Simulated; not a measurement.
**C4H13BS: single points with varied inputs**

How do the results and run time of C4H13BS respond when the settings are drawn wide?

Method: the settings change from run to run; program: unnamed code, Gaussian basis.

1 further run of the same task is left out (it didn't finish). Runs told in other sessions of the task aren't counted.

## 1. The relaxed structure

An earlier PBE0-D4 in a triple-zeta def2 set relaxation fixed the geometry.

SMILES `C[BH-](C)[S+](C)C`, 19 atoms, charge 0, spin multiplicity 1.

Atoms are counted from 1 here; the program's logs count them from 0.

Bond lengths: C1–B2 1.606 Å, C1–H7 1.097 Å, C1–H8 1.095 Å, C1–H9 1.096 Å, B2–C3 1.610 Å, B2–S4 1.996 Å, B2–H10 1.222 Å, C3–H11 1.095 Å, C3–H12 1.097 Å, C3–H13 1.095 Å, S4–C5 1.788 Å, S4–C6 1.791 Å, C5–H14 1.090 Å, C5–H15 1.090 Å, C5–H16 1.090 Å, C6–H17 1.090 Å, C6–H18 1.090 Å, C6–H19 1.090 Å. Angles: B2–C1–H7 113.7°, B2–C1–H8 115.3°, B2–C1–H9 107.8°, H7–C1–H8 107.8°, H7–C1–H9 105.8°, H8–C1–H9 105.7°, C1–B2–C3 115.7°, C1–B2–S4 110.4°, C1–B2–H10 114.0°, C3–B2–S4 104.5°, C3–B2–H10 113.4°, S4–B2–H10 96.6°, B2–C3–H11 108.5°, B2–C3–H12 113.5°, B2–C3–H13 114.2°, H11–C3–H12 105.9°, H11–C3–H13 106.5°, H12–C3–H13 107.7° and more.

## 2. PBE-QIDH/6-31G

Set apart from the defaults: the search for lower states set to off.

File in.yaml:

```yaml
crystal:
  periodic: [false, false, false]
  atoms:
    - {symbol: C, position_ang: [0.064159, -1.734481, -0.007768]}
    - {symbol: B, position_ang: [0.997787, -0.453671, -0.268142]}
    - {symbol: C, position_ang: [2.070920, -0.126640, 0.886158]}
    - {symbol: S, position_ang: [-0.111426, 1.199789, -0.402901]}
    - {symbol: C, position_ang: [-1.307736, 0.838509, -1.681435]}
    - {symbol: C, position_ang: [-1.173298, 1.211287, 1.038716]}
    - {symbol: H, position_ang: [-0.425364, -1.731585, 0.973691]}
    - {symbol: H, position_ang: [-0.706013, -1.913719, -0.765473]}
    - {symbol: H, position_ang: [0.704554, -2.623790, -0.018931]}
    - {symbol: H, position_ang: [1.467009, -0.401373, -1.395164]}
    - {symbol: H, position_ang: [2.804606, -0.939445, 0.919083]}
    - {symbol: H, position_ang: [1.632179, -0.075675, 1.890646]}
    - {symbol: H, position_ang: [2.636723, 0.796495, 0.723737]}
    - {symbol: H, position_ang: [-0.744412, 0.700350, -2.603763]}
    - {symbol: H, position_ang: [-1.847951, -0.077826, -1.445502]}
    - {symbol: H, position_ang: [-1.996484, 1.675706, -1.792422]}
    - {symbol: H, position_ang: [-0.527801, 1.342332, 1.906626]}
    - {symbol: H, position_ang: [-1.706642, 0.264464, 1.121149]}
    - {symbol: H, position_ang: [-1.872714, 2.044773, 0.977996]}
basis:
  gaussian: {orbitals: 6-31G}
hamiltonian: {xc: {name: PBE-QIDH}}
scf: {lower_state_search: off}
```

On the command line:

```
$ dft run in.yaml --threads 4 --pin off --events-out ev --progress --plain --max-ram 11315MiB
```

Log:

```text
Functional definition: PBE-QIDH
  name "PBE-QIDH"
  cite "Brémond, Sancho-García, Pérez-Jiménez & Adamo, J. Chem. Phys. 141, 031101 (2014) doi:10.1063/1.4890314"
  cite "Perdew, Burke & Ernzerhof, Phys. Rev. Lett. 77, 3865 (1996) doi:10.1103/PhysRevLett.77.3865"
  parameter a = 3^(-1/3)
  parameter c = 1/3
  exchange = (1 - a)*pbe_x + a*exact_x
  correlation = (1 - c)*pbe_c + c*(mp2_os + mp2_ss)
these checks for a lower state are left out or cut short: stability, starts, cluster_reference, orbital_swaps, neighbouring_geometries, increment
1190 factors; integrals over basis functions are off by at most 1.8e-4 eV
mean field evaluation 1: about -15841.2786 eV, gradient 4.0e1 eV
mean field evaluation 2: about -15841.2550 eV, gradient 3.9e1 eV
mean field evaluation 4: about -15845.3376 eV, gradient 2.0e0 eV
mean field evaluation 8: about -15845.3522 eV, gradient 2.5e-2 eV
mean field evaluation 16: about -15845.3522 eV, gradient 1.1e-6 eV
mean field -15845.35222450 eV, -582.3059538849 hartree, gradient 1.1e-6 eV, S^2 0.000000; 0 other end points of the search recorded, 0 dependent functions left out
10 core orbitals not correlated: weight in the atoms' cores, before any rotation towards them, 1.000 or more for the frozen orbitals, at most 0.000 for the correlated occupied ones
reference -15845.35223318 eV, -582.3059542039 hartree; 19, 19 occupied and 55, 55 virtual orbitals, 1190 factors
second order -15.35381680 eV of doubles, -0.00000000 eV of singles
Total energy: -15850.47017211 eV, -582.4940349906 hartree
Checks for a lower state left out: stability, starts, cluster_reference, orbital_swaps, neighbouring_geometries, increment
```

It took 0.95 s on 4 threads of Arm Neoverse V2, shared host.

## 3. BLYP/x2c-TZVPPall

Set apart from the defaults: multiplicity 3, D3(BJ) dispersion, high accuracy, the search for lower states set to off.

Changes to in.yaml since step 2:

```diff
@@ -23,4 +23,6 @@
 basis:
-  gaussian: {orbitals: 6-31G}
-hamiltonian: {xc: {name: PBE-QIDH}}
+  gaussian: {orbitals: x2c-TZVPPall}
+magnetization: {spin_polarized: true, initial_magnetization: 2}
+hamiltonian: {xc: {name: BLYP}, dispersion: d3bj}
+accuracy: high
 scf: {lower_state_search: off}
```

Same command.

Log, shortened:

```text
Functional definition: BLYP
  name "BLYP"
  cite "Becke, Phys. Rev. A 38, 3098 (1988) doi:10.1103/PhysRevA.38.3098"
  cite "Lee, Yang & Parr, Phys. Rev. B 37, 785 (1988) doi:10.1103/PhysRevB.37.785"
[...]
6937 factors; integrals over basis functions are off by at most 7.0e-8 eV
[...]
mean field -15896.86752653 eV, -584.1991063163 hartree, gradient 9.8e-8 eV, S^2 2.002636; 0 other end points of the search recorded, 0 dependent functions left out
reference -15896.86760214 eV, -584.1991090948 hartree; 30, 28 occupied and 349, 351 virtual orbitals, 6937 factors
Total energy: -15897.87058475 eV, -584.2359680259 hartree
Relativity: scalar
Checks for a lower state left out: stability, starts, cluster_reference, orbital_swaps, neighbouring_geometries, increment
```

Wall time 47 s (4 threads of Arm Neoverse V2, shared host); peak memory 3.9 GiB.

⟨S²⟩ 2.003.

## 4. wB97M-V/aug-pcseg-2

This run has unrestricted orbitals.

Changes to in.yaml since step 3:

```diff
@@ -23,6 +23,4 @@
 basis:
-  gaussian: {orbitals: x2c-TZVPPall}
-magnetization: {spin_polarized: true, initial_magnetization: 2}
-hamiltonian: {xc: {name: BLYP}, dispersion: d3bj}
-accuracy: high
-scf: {lower_state_search: off}
+  gaussian: {orbitals: aug-pcseg-2}
+magnetization: {spin_polarized: true, initial_magnetization: 0}
+hamiltonian: {xc: {name: wB97M-V}}
```

The command is unchanged.

Log, shortened:

```text
Functional definition: wB97M-V
  name "wB97M-V"
  cite "Mardirossian & Head-Gordon, J. Chem. Phys. 144, 214110 (2016) doi:10.1063/1.4952647"
  cite "Becke, J. Chem. Phys. 107, 8554 (1997) doi:10.1063/1.475007"
  cite "Vydrov & Van Voorhis, J. Chem. Phys. 133, 244103 (2010) doi:10.1063/1.3521275"
  # Of w^i u^j: cxij and so on, Table III.
[...]
  gx(w, u) = 1 - cx + cx01*u + cx10*w
  gss(w, u) = css00 + css04*u^4 + css10*w + css20*w^2 + css43*w^4*u^3
  gos(w, u) = cos00 + cos10*w + (cos20 + cos21*u)*w^2 + (cos60 + cos61*u)*w^6
[...]
      + integral(e_c_pw_mod_opposite_spin*gos(b97_w_opposite, b97_u_opposite)) + vv10(b, c)
2139 factors; their error is unknown
987 factors; integrals over basis functions are off by at most 2.2e-5 eV
[...]
mean field -15870.64260381 eV, -583.2353581822 hartree, gradient 4.2e-5 eV, S^2 0.000000; 0 other end points of the search recorded, 0 dependent functions left out
reference -15870.64270030 eV, -583.2353617281 hartree; 29, 29 occupied and 550, 550 virtual orbitals, 2139 factors
Total energy: -15870.64270030 eV, -583.2353617281 hartree
```

Run time: 1.7 min. Hardware: 4 threads of Arm Neoverse V2, shared host; peak memory 4.1 GiB.

⟨S²⟩ 0.000.

## 5. r2SCAN0/aug-cc-pVDZ

Options: atoms shaken by 0.08 Å, density fitting with def2-universal-jkfit, a grid of angular degree 23, a point charge of 1.00 e beside it, D3(BJ) with three-body dispersion, high accuracy.

File in.yaml:

```yaml
crystal:
  periodic: [false, false, false]
  atoms:
    - {symbol: C, position_ang: [0.051981, -1.658885, 0.079123]}
    - {symbol: B, position_ang: [0.934436, -0.390952, -0.194559]}
    - {symbol: C, position_ang: [2.162073, -0.079608, 0.855551]}
    - {symbol: S, position_ang: [0.096382, 1.216359, -0.410459]}
    - {symbol: C, position_ang: [-1.313073, 0.910738, -1.655831]}
    - {symbol: C, position_ang: [-1.083409, 1.138694, 1.052918]}
    - {symbol: H, position_ang: [-0.411987, -1.636720, 0.944663]}
    - {symbol: H, position_ang: [-0.662400, -1.880895, -0.643197]}
    - {symbol: H, position_ang: [0.595188, -2.592282, -0.050391]}
    - {symbol: H, position_ang: [1.422249, -0.403827, -1.552591]}
    - {symbol: H, position_ang: [2.843860, -0.999372, 0.730335]}
    - {symbol: H, position_ang: [1.608852, -0.082143, 1.915900]}
    - {symbol: H, position_ang: [2.711461, 0.791156, 0.745041]}
    - {symbol: H, position_ang: [-0.683862, 0.854434, -2.610442]}
    - {symbol: H, position_ang: [-1.904720, 0.013927, -1.226730]}
    - {symbol: H, position_ang: [-2.025416, 1.716364, -1.783061]}
    - {symbol: H, position_ang: [-0.440788, 1.494480, 1.889120]}
    - {symbol: H, position_ang: [-1.685766, 0.177408, 1.315420]}
    - {symbol: H, position_ang: [-1.953193, 1.969800, 0.983989]}
basis:
  gaussian: {orbitals: aug-cc-pVDZ, fitting: {mean_field: def2-universal-jkfit}, final_grid: {core_spheres: 8, valence_spheres: 7, degree: 23}, point_charges: [{charge: 1.00, position_ang: [5.928, -0.960, -0.011]}]}
hamiltonian: {xc: {name: r2SCAN0}, dispersion: d3bjatm}
accuracy: high
output: {forces: true}
```

Same command.

Log, shortened:

```text
Functional definition: r2SCAN0
  name "r2SCAN0"
  cite "Bursch, Neugebauer, Ehlert & Grimme, J. Chem. Phys. 156, 134105 (2022) doi:10.1063/5.0086040"
  cite "Furness, Kaplan, Ning, Perdew & Sun, J. Phys. Chem. Lett. 11, 8208 (2020) doi:10.1021/acs.jpclett.0c02405"
  cite "Furness, Kaplan, Ning, Perdew & Sun, J. Phys. Chem. Lett. 11, 9248 (2020) doi:10.1021/acs.jpclett.0c03077"
  parent r2scan
[...]
737 factors; integrals over basis functions are off by at most 3.2e-1 eV
[...]
mean field -15866.54816921 eV, -583.0848904857 hartree, gradient 9.1e-8 eV, S^2 0.000000; 0 other end points of the search recorded, 0 dependent functions left out
[...]
reference -15866.54817335 eV, -583.0848906380 hartree; 29, 29 occupied and 230, 230 virtual orbitals, 737 factors
Total energy: -15866.71510027 eV, -583.0910250892 hartree
[...]
Atom 9 at     1.422249    -0.403827    -1.552591 Å, force    -0.448735    -0.073634     2.042598 eV/Å
Atom 10 at     2.843860    -0.999372     0.730335 Å, force    -0.737053     1.068178     0.666631 eV/Å
Atom 11 at     1.608852    -0.082143     1.915900 Å, force     1.786665    -0.161263    -1.878260 eV/Å
Atom 12 at     2.711461     0.791156     0.745041 Å, force     1.145205     2.069027    -0.295277 eV/Å
Atom 13 at    -0.683862     0.854434    -2.610442 Å, force    -1.416726    -0.795455     1.059416 eV/Å
Atom 14 at    -1.904720     0.013927    -1.226730 Å, force     1.372808     1.076966    -1.316925 eV/Å
Atom 15 at    -2.025416     1.716364    -1.783061 Å, force     0.218095     0.702442     0.470613 eV/Å
Atom 16 at    -0.440788     1.494480     1.889120 Å, force    -0.606489    -0.583908    -0.156285 eV/Å
Atom 17 at    -1.685766     0.177408     1.315420 Å, force     1.734882     1.276001    -0.948532 eV/Å
Atom 18 at    -1.953193     1.969800     0.983989 Å, force     2.212191    -1.684396    -0.238622 eV/Å
Dipole moment:    -1.307014     0.585298     0.006044 e Å
```

Wall time 5.5 s (4 threads of Arm Neoverse V2, shared host).

Largest force 5.372 eV/Å, dipole 6.88 D.

## 6. BHLYP/aug-cc-pVDZ

Set apart from the defaults: atoms shaken by 0.08 Å, finite nuclei, D4 dispersion.

File in.yaml:

```yaml
crystal:
  periodic: [false, false, false]
  atoms:
    - {symbol: C, position_ang: [0.065454, -1.908324, -0.090635]}
    - {symbol: B, position_ang: [0.955947, -0.490725, -0.091401]}
    - {symbol: C, position_ang: [2.181160, -0.069279, 0.783270]}
    - {symbol: S, position_ang: [-0.128256, 1.209101, -0.423480]}
    - {symbol: C, position_ang: [-1.318966, 0.886599, -1.733964]}
    - {symbol: C, position_ang: [-1.192502, 1.230326, 1.100178]}
    - {symbol: H, position_ang: [-0.457171, -1.661491, 0.854993]}
    - {symbol: H, position_ang: [-0.668633, -1.847590, -0.671548]}
    - {symbol: H, position_ang: [0.657418, -2.775013, 0.044403]}
    - {symbol: H, position_ang: [1.395280, -0.370339, -1.313000]}
    - {symbol: H, position_ang: [2.787726, -1.003408, 0.839643]}
    - {symbol: H, position_ang: [1.566992, -0.121728, 1.902691]}
    - {symbol: H, position_ang: [2.614307, 0.812244, 0.696278]}
    - {symbol: H, position_ang: [-0.850191, 0.817412, -2.605467]}
    - {symbol: H, position_ang: [-1.719428, -0.124362, -1.405385]}
    - {symbol: H, position_ang: [-2.086335, 1.734109, -1.865395]}
    - {symbol: H, position_ang: [-0.479790, 1.317564, 1.851223]}
    - {symbol: H, position_ang: [-1.695910, 0.155837, 1.054549]}
    - {symbol: H, position_ang: [-1.825607, 1.990701, 1.074649]}
basis:
  gaussian: {orbitals: aug-cc-pVDZ, nuclear_model: gaussian}
hamiltonian: {xc: {name: BHLYP}, dispersion: d4}
output: {forces: true}
```

Launched as before.

Log, shortened:

```text
Functional definition: BHLYP
  name "BHLYP"
  cite "Becke, J. Chem. Phys. 98, 1372 (1993) doi:10.1063/1.464304"
  cite "Becke, Phys. Rev. A 38, 3098 (1988) doi:10.1103/PhysRevA.38.3098"
  cite "Lee, Yang & Parr, Phys. Rev. B 37, 785 (1988) doi:10.1103/PhysRevB.37.785"
[...]
2549 factors; integrals over basis functions are off by at most 7.6e-4 eV
[...]
mean field -15865.85826302 eV, -583.0595369011 hartree, gradient 2.3e-5 eV, S^2 0.000000; 0 other end points of the search recorded, 0 dependent functions left out
[...]
reference -15865.85857978 eV, -583.0595485416 hartree; 29, 29 occupied and 230, 230 virtual orbitals, 2549 factors
Total energy: -15866.38335560 eV, -583.0788336973 hartree
Atom 0 at     0.065454    -1.908324    -0.090635 Å, force     5.459743     3.921304     7.580036 eV/Å
[...]
Atom 9 at     1.395280    -0.370339    -1.313000 Å, force    -0.274760    -0.169268     0.583522 eV/Å
Atom 10 at     2.787726    -1.003408     0.839643 Å, force     0.223361     1.147320    -0.069819 eV/Å
Atom 11 at     1.566992    -0.121728     1.902691 Å, force     2.222060     0.501251    -2.178582 eV/Å
Atom 12 at     2.614307     0.812244     0.696278 Å, force     2.351418     3.990783    -0.627716 eV/Å
Atom 13 at    -0.850191     0.817412    -2.605467 Å, force     2.458521    -0.563343    -3.782954 eV/Å
Atom 14 at    -1.719428    -0.124362    -1.405385 Å, force    -0.253673     1.466068    -1.010546 eV/Å
Atom 15 at    -2.086335     1.734109    -1.865395 Å, force     1.016448    -1.526156     0.727746 eV/Å
Atom 16 at    -0.479790     1.317564     1.851223 Å, force     1.060806    -0.036787     1.669075 eV/Å
Atom 17 at    -1.695910     0.155837     1.054549 Å, force     0.818919     2.592058     0.655124 eV/Å
Atom 18 at    -1.825607     1.990701     1.074649 Å, force    -3.112113     3.354737    -0.025449 eV/Å
Dipole moment:    -0.766653     0.492863    -0.034191 e Å
```

Run time: 11 s. Hardware: 4 threads of Arm Neoverse V2, shared host; peak memory 1.2 GiB.

Largest force 10.131 eV/Å, dipole 4.38 D.

[end of part 1 of 2]
